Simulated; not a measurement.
# CoPdO2: one candidate structure, part 2 of 2

Where does CoPdO2 go from the start given, structure reported for this formula (R-3m, No. 166)?

DFT PBEsol, scalar-relativistic, plane waves, PAW. The steps go on from the part before.

**4. The relaxation**

input.yaml reads:

```yaml
crystal:
  lattice:
    - [1.4054897246, 0.8114598709, 5.8783798772]
    - [-1.4054897246, 0.8114598709, 5.8783798772]
    - [0.0, -1.6229197417, 5.8783798772]
  atoms:
    - { symbol: Co, position: [0.5, 0.5, 0.5] }
    - { symbol: Pd, position: [0.0, 0.0, 0.0] }
    - { symbol: O, position: [0.1124606199, 0.1124606199, 0.1124606199] }
    - { symbol: O, position: [0.8875393801, 0.8875393801, 0.8875393801] }
basis:
  ecutwfc: 420
kpoints:
  mp_grid: { grid: [18, 18, 18] }
hamiltonian:
  xc: pbesol
scf:
  occupations: { method: gaussian, width: 0.1 }
output:
  forces: true
  stress: true
  eigenvalues: true
relax:
  adjacent_minimum: "off"
  f_tol: 0.01
  max_steps: 80
  cell: { stress_tol: 0.05 }
```

Run with:

```console
$ dft run input.yaml --threads 1 --pin off --max-ram 2560MiB --backend cpu --events-out ev --progress --plain --runs-dir out
```

The log of the run:

```text
Warning: RAYON_NUM_THREADS=1 ignored (pool sized by the plan → 1); use --threads N
basis.fft_grid_basis auto: the FFT boxes are laid along the combinations [[1, 0, -1], [0, 1, -1], [0, 0, 1]] of the cell's own vectors, 2.811, 2.811 and 6.098 Å long. The dense box has 20×20×45 points. Along the cell's own vectors, as sized, it would have 45×45×45, 5.06 times as many. Of the 12 symmetry operations that the crystal satisfies within crystal.symmetry.tolerance (time reversal apart; of a slab, those that keep its plane) the dense box along the cell's own vectors carries 12, and the one as laid loses 8 of those. basis.fft_grid_basis: typed keeps the cell's own vectors: state it where this run's energies or levels are differenced outside the engine with another run's, or held beside a run that keeps those vectors.
Engine: dft, x86_64-unknown-linux-gnu
Pseudopotentials: kind: paw
Pseudopotential: Co, paw, valence charge 17, recommended cutoff 420 eV (normal), Co.paw
Pseudopotential: Pd, paw, valence charge 18, recommended cutoff 420 eV (normal), Pd.paw
Pseudopotential: O, paw, valence charge 6, recommended cutoff 420 eV (normal), O.paw
Functional definition: PBEsol
  exchange = pbesol_x
  correlation = pbesol_c
Crystal: 4 atoms, lattice volume = 40.226 Å³
Basis set: ecut = 420 eV, 793 PW (Γ), FFT grids on a1−a3, a2−a3, a3, exchange–correlation on 40×40×90 points (8 copies of the dense FFT grid, shifted against one another)
Bands: 29, of which v1, the nominal top of the filled ones, is band 24 counted from 1 (23 counted from 0)
Symmetry: 12 space group operations
Space group: R-3m (ITA 166), of the structure as read, at distance tolerance 3.4e-5 Å
k-points: 580 of 5832
Non-local potential: Co, projectors of the file, l = 0: 3, l = 1: 2, l = 2: 3, l = 3: 1
Non-local potential: Pd, projectors of the file, l = 0: 2, l = 1: 2, l = 2: 2, l = 3: 1
Non-local potential: O, projectors of the file, l = 0: 2, l = 1: 2, l = 2: 1
PAW form: soft (Blöchl's): semilocal exchange-correlation on the pseudo side does not see the compensation charge
PAW frozen core: Co, regenerated for the run's functional, and the local potential with it (the file was generated under x = pbe(κ = 0.804, μ = 0.2195149727645171), c = pbe(β = 0.06672455060314922))
PAW frozen core: Pd, regenerated for the run's functional, and the local potential with it (the file was generated under x = pbe(κ = 0.804, μ = 0.2195149727645171), c = pbe(β = 0.06672455060314922))
PAW frozen core: O, regenerated for the run's functional, and the local potential with it (the file was generated under x = pbe(κ = 0.804, μ = 0.2195149727645171), c = pbe(β = 0.06672455060314922))
PAW one-centre angular grid: Co, 590 points (default); XC on 64 Gauss nodes
PAW one-centre angular grid: Pd, 590 points (default); XC on 64 Gauss nodes
PAW one-centre angular grid: O, 110 points (default); XC on 64 Gauss nodes
Initial density: superposition of atomic densities (neutral atoms: chi_scale 0, normalization atom), corrected by the library's trained network
Initial wavefunctions: pseudopotential atomic-orbital guess
Functional: x = pbesol(κ = 0.804, μ = 0.12345679012345678), c = pbesol(β = 0.046)
SCF iter   1: F=—  HF=-13119.886333 eV  |F-HF|=—  |Δ(HF+E_count)|=         —  Δρ=1.96e-2  dr2=1.34e-1  ethr=1.77e-3  ⟨swp⟩=6.0  Hψ=66647  notcnv=0
preconditioner: auto → none  [insulator: Δε(μ)=0.149 eV  Ē_g=10.738 eV  σ=0.100 eV  W_gap=0.57  n_scr=16 (ndim 8)  ℏωp=32.6 eV  f_vac=0.007  D(μ)=0.80/eV (n_scr^D=2)  ε∞_Penn≈10.2]
SCF iter   2: F=—  HF=-13119.856592 eV  |F-HF|=—  |Δ(HF+E_count)|=   2.97e-2  Δρ=6.47e-3  dr2=1.85e-2  ethr=2.84e-4  ⟨swp⟩=2.3  Hψ=30686  notcnv=0  defer=657
SCF iter   3: F=—  HF=-13119.854841 eV  |F-HF|=—  |Δ(HF+E_count)|=   1.75e-3  Δρ=2.46e-3  dr2=3.28e-3  ethr=3.93e-5  ⟨swp⟩=1.0  Hψ=16147  notcnv=0  defer=657
SCF iter   4: F=—  HF=-13119.854574 eV  |F-HF|=—  |Δ(HF+E_count)|=   2.67e-4  Δρ=3.85e-4  dr2=5.99e-5  ethr=6.99e-6  ⟨swp⟩=1.0  Hψ=16147  notcnv=0  defer=657
SCF iter   5: F=—  HF=-13119.854537 eV  |F-HF|=—  |Δ(HF+E_count)|=   3.71e-5  Δρ=1.71e-4  dr2=1.00e-5  ethr=1.28e-7  ⟨swp⟩=2.0  Hψ=24026  notcnv=0  defer=657
SCF iter   6: F=—  HF=-13119.854536 eV  |F-HF|=—  |Δ(HF+E_count)|=   5.70e-7  Δρ=2.96e-5  dr2=1.35e-7  ethr=2.13e-8  ⟨swp⟩=2.8  Hψ=25427  notcnv=0  defer=657
SCF iter   7: F=-13119.854536 eV  HF=-13119.854536 eV  |F-HF|=1.04e-9  |Δ(HF+E_count)|=   6.54e-9  Δρ=3.98e-6  dr2=2.61e-9  ethr=2.13e-10  ⟨swp⟩=8.0  Hψ=64480  notcnv=0
SCF 1 converged in 7 iterations: F = -13119.854536 eV  dr2 = 2.61e-9
relax step   1: F+E_penalty+E_count = -13119.85453617 eV  Δ(F+E_penalty+E_count) = +0.000e0 eV  max|allowed force component| = 2.628e-2 eV/Å  Δτ_max = 0.0000 Å  P = +0.342 GPa  Ω = 40.226 Å³  (7 SCF iters, dr2 threshold 1.00e-7 eV, accepted)
Crystal: 4 atoms, lattice volume = 40.284 Å³
Initial density: handed on by an earlier stage of this run
Initial wavefunctions: those handed on with the density
iter 1 solved again at ethr=5.90e-7 eV; its pass at ethr=3.10e-3 eV (dr2=2.77e-4 eV) is discarded
SCF iter   1: F=—  HF=-13119.854505 eV  |F-HF|=—  |Δ(HF+E_count)|=         —  Δρ=7.53e-4  dr2=2.82e-4  ethr=5.90e-7  ⟨swp⟩=2.0  Hψ=74199  notcnv=0
preconditioner: auto → none  [insulator: Δε(μ)=0.175 eV  Ē_g=10.755 eV  σ=0.100 eV  W_gap=0.60  n_scr=16 (ndim 8)  ℏωp=32.6 eV  f_vac=0.004  D(μ)=0.81/eV (n_scr^D=2)  ε∞_Penn≈10.2]
SCF iter   2: F=—  HF=-13119.854447 eV  |F-HF|=—  |Δ(HF+E_count)|=   5.80e-5  Δρ=2.58e-4  dr2=4.57e-5  ethr=5.90e-7  ⟨swp⟩=1.0  Hψ=16820  notcnv=0
SCF iter   3: F=—  HF=-13119.854443 eV  |F-HF|=—  |Δ(HF+E_count)|=   4.07e-6  Δρ=1.06e-4  dr2=5.62e-6  ethr=9.71e-8  ⟨swp⟩=1.0  Hψ=16820  notcnv=0
iter 4 did not close the SCF: its close was put off for the readings that it lacked (scf_convergence_deferred on its scf_iter line)
SCF iter   4: F=-13119.854442 eV  HF=-13119.854442 eV  |F-HF|=1.03e-7  |Δ(HF+E_count)|=   4.83e-7  Δρ=2.36e-5  dr2=1.28e-7  ethr=1.20e-8  ⟨swp⟩=2.0  Hψ=19221  notcnv=0
iter 5 did not close the SCF: its close was put off for the readings that it lacked (scf_convergence_deferred on its scf_iter line)
SCF iter   5: F=-13119.854442 eV  HF=-13119.854442 eV  |F-HF|=1.58e-9  |Δ(HF+E_count)|=   5.06e-8  Δρ=6.18e-6  dr2=3.81e-9  ethr=2.73e-10  ⟨swp⟩=2.0  Hψ=29830  notcnv=0
SCF iter   6: F=-13119.854442 eV  HF=-13119.854442 eV  |F-HF|=8.91e-11  |Δ(HF+E_count)|=   2.24e-9  Δρ=1.08e-6  dr2=2.30e-10  ethr=8.11e-12  ⟨swp⟩=1.0  Hψ=49758  notcnv=0
SCF 2 converged in 6 iterations: F = -13119.854442 eV  dr2 = 2.30e-10
relax step   2: F+E_penalty+E_count = -13119.85444207 eV  Δ(F+E_penalty+E_count) = +9.410e-5 eV  max|allowed force component| = 7.803e-3 eV/Å  Δτ_max = 0.0014 Å  P = +0.080 GPa  Ω = 40.284 Å³  energy of the carried Pulay correction = -2.792e-4 eV  (6 SCF iters, dr2 threshold 4.00e-7 eV, accepted)
Crystal: 4 atoms, lattice volume = 40.305 Å³
iter 1 solved again at ethr=7.97e-8 eV; its pass at ethr=3.10e-3 eV (dr2=3.75e-5 eV) is discarded
SCF iter   1: F=—  HF=-13119.854397 eV  |F-HF|=—  |Δ(HF+E_count)|=         —  Δρ=2.96e-4  dr2=3.80e-5  ethr=7.97e-8  ⟨swp⟩=2.0  Hψ=74190  notcnv=0
preconditioner: auto → none  [insulator: Δε(μ)=0.172 eV  Ē_g=10.751 eV  σ=0.100 eV  W_gap=0.60  n_scr=16 (ndim 8)  ℏωp=32.6 eV  f_vac=0.004  D(μ)=0.81/eV (n_scr^D=2)  ε∞_Penn≈10.2]
SCF iter   2: F=—  HF=-13119.854359 eV  |F-HF|=—  |Δ(HF+E_count)|=   3.82e-5  Δρ=9.97e-5  dr2=5.87e-6  ethr=7.97e-8  ⟨swp⟩=1.0  Hψ=16820  notcnv=0
SCF iter   3: F=—  HF=-13119.854358 eV  |F-HF|=—  |Δ(HF+E_count)|=   4.85e-7  Δρ=4.07e-5  dr2=8.13e-7  ethr=1.25e-8  ⟨swp⟩=1.0  Hψ=16820  notcnv=0
iter 4 did not close the SCF: its close was put off for the readings that it lacked (scf_convergence_deferred on its scf_iter line)
SCF iter   4: F=-13119.854358 eV  HF=-13119.854358 eV  |F-HF|=1.69e-8  |Δ(HF+E_count)|=   6.57e-8  Δρ=9.11e-6  dr2=2.08e-8  ethr=1.73e-9  ⟨swp⟩=2.0  Hψ=19337  notcnv=0
iter 5 did not close the SCF: its close was put off for the readings that it lacked (scf_convergence_deferred on its scf_iter line)
SCF iter   5: F=-13119.854358 eV  HF=-13119.854358 eV  |F-HF|=1.93e-10  |Δ(HF+E_count)|=   8.37e-9  Δρ=2.36e-6  dr2=5.93e-10  ethr=4.43e-11  ⟨swp⟩=2.0  Hψ=29903  notcnv=0
SCF iter   6: F=-13119.854358 eV  HF=-13119.854358 eV  |F-HF|=2.91e-11  |Δ(HF+E_count)|=  3.11e-10  Δρ=4.65e-7  dr2=5.18e-11  ethr=1.26e-12  ⟨swp⟩=1.0  Hψ=51025  notcnv=0
SCF 3 converged in 6 iterations: F = -13119.854358 eV  dr2 = 5.18e-11
relax step   3: F+E_penalty+E_count = -13119.85435822 eV  Δ(F+E_penalty+E_count) = +8.384e-5 eV  max|allowed force component| = 1.808e-4 eV/Å  Δτ_max = 0.0006 Å  P = -0.006 GPa  Ω = 40.305 Å³  energy of the carried Pulay correction = -3.810e-4 eV  (6 SCF iters, dr2 threshold 4.12e-8 eV, accepted)
Initial wavefunctions: pseudopotential atomic-orbital guess (no wavefunctions were taken with the density)
iter 1 solved again at ethr=5.94e-8 eV; its pass at ethr=3.10e-3 eV (dr2=2.79e-5 eV) is discarded
SCF iter   1: F=—  HF=-13119.854754 eV  |F-HF|=—  |Δ(HF+E_count)|=         —  Δρ=1.31e-4  dr2=1.75e-7  ethr=5.94e-8  ⟨swp⟩=3.5  Hψ=108775  notcnv=0
SCF iter   2: F=—  HF=-13119.854733 eV  |F-HF|=—  |Δ(HF+E_count)|=   2.18e-5  Δρ=6.56e-5  dr2=4.42e-8  ethr=3.73e-10  ⟨swp⟩=2.0  Hψ=27639  notcnv=0
SCF iter   3: F=—  HF=-13119.854737 eV  |F-HF|=—  |Δ(HF+E_count)|=   4.09e-6  Δρ=6.94e-6  dr2=7.96e-9  ethr=9.40e-11  ⟨swp⟩=2.5  Hψ=26309  notcnv=0
SCF iter   4: F=—  HF=-13119.854737 eV  |F-HF|=—  |Δ(HF+E_count)|=   2.00e-8  Δρ=1.11e-6  dr2=1.65e-10  ethr=1.69e-11  ⟨swp⟩=2.2  Hψ=26205  notcnv=0
iter 5 did not close the SCF: its close was put off for the readings that it lacked (scf_convergence_deferred on its scf_iter line)
SCF iter   5: F=-13119.854737 eV  HF=-13119.854737 eV  |F-HF|=7.28e-12  |Δ(HF+E_count)|=  4.26e-10  Δρ=3.46e-7  dr2=2.35e-11  ethr=1.00e-12  ⟨swp⟩=1.0  Hψ=16821  notcnv=0
SCF iter   6: F=-13119.854737 eV  HF=-13119.854737 eV  |F-HF|=3.64e-12  |Δ(HF+E_count)|=  2.18e-11  Δρ=6.50e-8  dr2=9.04e-13  ethr=1.00e-12  ⟨swp⟩=3.0  Hψ=54173  notcnv=0
SCF 4 converged in 6 iterations: F = -13119.854737 eV  dr2 = 9.04e-13
relax step   4: F+E_penalty+E_count = -13119.85473666 eV  Δ(F+E_penalty+E_count) = -3.784e-4 eV  max|allowed force component| = 2.523e-4 eV/Å  Δτ_max = 0.0000 Å  P = +0.010 GPa  Ω = 40.305 Å³  stress off target by 2.96e-2 GPa  SCF on the basis re-selected at this cell (its energy is not comparable with the rows above)  (6 SCF iters)
basis re-selected at this cell: Δ(F+E_penalty+E_count) = -3.784e-4 eV, ΔP = +0.017 GPa vs the last step (what re-selecting the basis moved, of the pressure what is left beyond the Pulay correction that the steps carried, after the strain that the cell walked since its last selection, with what the two solves' SCF thresholds leave and, on support functions, any second-order correction that the steps lacked; it is no measure of the basis error at this ecutwfc). This SCF's stress stands 2.96e-2 GPa from its target on what of the cell is left free (relax.cell.stress_tol is 5.00e-2 GPa) and its largest allowed force component is 2.52e-4 eV/Å (relax.f_tol is 1.00e-2 eV/Å): within both
SCF converged after 6 iterations
Free energy (F): -13119.854737 eV
Harris-Foulkes:  -13119.854737 eV  (|F-HF|=3.64e-12)
Internal energy: -13119.850683 eV  (E = F + TS)
E sigma→0 (E₀):  -13119.852710 eV
Entropy (-TS):   -0.004054 eV (-1.013 meV/atom)
Fermi energy:    15.139506 eV
--- Per-component energies (eV) ---
  E_band       = -478.872754
  E_kinetic    = 1313.636580
  E_local      = -5954.000471  (includes V_loc(G=0)·N_el)
  E_nonlocal   = 772.781988
  E_hartree    = 2435.610058
  E_xc         = -469.439836
  E_vxc        = -600.569864  (∫ρ·V_xc dr)
  E_paw        = -5469.145568  (= ΣΔE_a)
  E_vpaw       = -881.946033  (= ΣTr[D̂ρ^β])
  E_aug_tail   = 0.004948  (compensation charges beyond the density's cutoff)
  E_ewald      = -5749.859901
  E_core_change = 0.561519  (= ΣΔE_core)
  E_smearing   = -0.004054  (= −TS)
  E_closure    = 0.000000  (closes the sum)
  Σ components = -13119.854737   (vs F -13119.854737, Δ=0.00e0)
--- Forces (eV/Å), atoms counted from 1 ---
  atom   1  Co     0.00000000     0.00000000     0.00000000
  atom   2  Pd     0.00000000    -0.00000000    -0.00000000
  atom   3  O      0.00000000     0.00000000     0.00025227
  atom   4  O     -0.00000000    -0.00000000    -0.00025227
  max |Σ_I F_I| component: 4.93e-31 eV/Å
--- Stress (GPa, compression-positive) ---
        0.029587       0.000000      -0.000000
        0.000000       0.029587      -0.000000
       -0.000000      -0.000000      -0.027744
  P = ⅓ Tr σ = 0.0105 GPa (0.105 kbar)
--- Band table (eV; the first three rows and the last of 580) ---
  k-point 0: bands = ["-80.0400", "-69.3133", "-43.4672", "-43.4672", "-43.4078", "-35.4496", "-34.7394", "-34.7394", "-6.0820", "-4.0248", "6.2426", "8.7803", "8.7803", "9.8596", "11.0759", "12.2285", "12.2285", "12.5143", "12.5143", "13.4325", "13.4325", "13.6785", "13.6785", "14.1887", "17.3316", "17.3316", "18.1804", "21.4451", "24.6428"]
  k-point 1: bands = ["-80.0398", "-69.3125", "-43.4697", "-43.4678", "-43.4074", "-35.4487", "-34.7468", "-34.7412", "-6.0433", "-4.0226", "6.2849", "8.6805", "8.8002", "9.9251", "11.1721", "12.0074", "12.0942", "12.4895", "12.5843", "13.4046", "13.4426", "13.7106", "13.7725", "14.2012", "17.2442", "17.3015", "18.2346", "21.6147", "24.7296"]
  k-point 2: bands = ["-80.0391", "-69.3102", "-43.4770", "-43.4695", "-43.4063", "-35.4461", "-34.7681", "-34.7465", "-5.9299", "-4.0170", "6.4074", "8.4422", "8.8571", "10.0845", "11.3357", "11.5754", "11.8050", "12.4086", "12.7617", "13.2458", "13.4412", "13.8047", "14.0009", "14.2430", "17.0234", "17.2183", "18.3749", "22.0712", "24.9832"]
  k-point 579: bands = ["-80.0400", "-69.3133", "-43.4672", "-43.4672", "-43.4078", "-35.4497", "-34.7394", "-34.7394", "-5.9093", "-4.3123", "7.4871", "8.8845", "8.8845", "9.1713", "9.8967", "11.5916", "11.5916", "12.5244", "12.5244", "13.5495", "13.5495", "14.3858", "14.3858", "14.6999", "17.0119", "17.0119", "19.3556", "20.3784", "24.3443"]
--- Relaxed structure (3 steps of the walk, 3 accepted, 1 SCFs on fresh bases) ---
  F+E_penalty+E_count = -13119.85473666 eV   max|allowed force component| = 2.523e-4 eV/Å   (the final SCF, on the basis selected at the relaxed cell)
  cell:  # Å, volume = 40.3052 Å³
    - [1.4073424092949758, 0.812529518865087, 5.87450316863347]
    - [-1.4073424092949758, 0.812529518865087, 5.87450316863347]
    - [-1.04393817532295e-33, -1.625059037680207, 5.874503168640381]
  atoms:
    - { symbol: Co, position: [0.49999999999999994, 0.49999999999999994, 0.4999999999999999] }
    - { symbol: Pd, position: [6.767211728585924e-35, -7.506653033695958e-35, -3.697206525664076e-36] }
    - { symbol: O, position: [0.11257382953840463, 0.11257382953840463, 0.11257382953840464] }
    - { symbol: O, position: [0.8874261704615956, 0.8874261704615956, 0.8874261704615954] }
```

Run time: 1.9 min. Hardware: 1 thread of Intel Xeon Platinum 8223CL at 3.00GHz (Skylake/Cascade Lake), shared host; peak memory 0.8 GiB.

Relaxation path:

```csv
step,E - E(step 1) (eV/cell),largest force component (eV/Å),pressure (GPa),volume (Å³)
1,0.0000,0.0263,0.34,40.23
2,0.0001,0.0078,0.08,40.28
3,0.0002,0.0002,-0.01,40.31
4,-0.0002,0.0003,0.01,40.31
```

Step 1 is the start. Step 4 repeats the geometry before it on a plane-wave basis chosen anew for that cell, so its energy need not be comparable with the rows above.

Lengths and angles in the start's conventional setting:

|  | before | after | change |
| --- | --- | --- | --- |
| a (Å) | 2.811 | 2.815 | +0.1 % |
| b (Å) | 2.811 | 2.815 | +0.1 % |
| c (Å) | 17.635 | 17.624 | -0.1 % |
| volume (Å³/atom) | 10.06 | 10.08 | +0.2 % |
| shortest distance (Å) | 1.884 | 1.884 | 0.0 % |
| space group (0.01 Å) | R-3m | R-3m | same |

Forces and stress were held to the start's 12 operations: a distortion of lower symmetry was not tested.

**5. Results**

The summary covers parts 1 to 2. Changes of volume or cell count from the first structure of part 1.

Formation energies count from the elements, computed with the same settings in runs not shown here.

| quantity | value |
| --- | --- |
| cell (conventional) | a = 2.815 Å, b = 2.815 Å, c = 17.624 Å, α = 90.00°, β = 90.00°, γ = 120.00° |
| space group | R-3m (No. 166) |
| volume | 10.08 Å³/atom |
| gap on the mesh | none (metal) |
| formation energy from the elements | -0.911 eV/atom |

In words: The space group stayed R-3m, and from the first guess the volume went from 10.44 to 10.08 Å³/atom. With -0.91 eV/atom it lies under the elements, which doesn't yet make it stable against other compounds of them. A spin-polarised run here lost its starting moments, which speaks against magnetism, though one start doesn't rule it out.
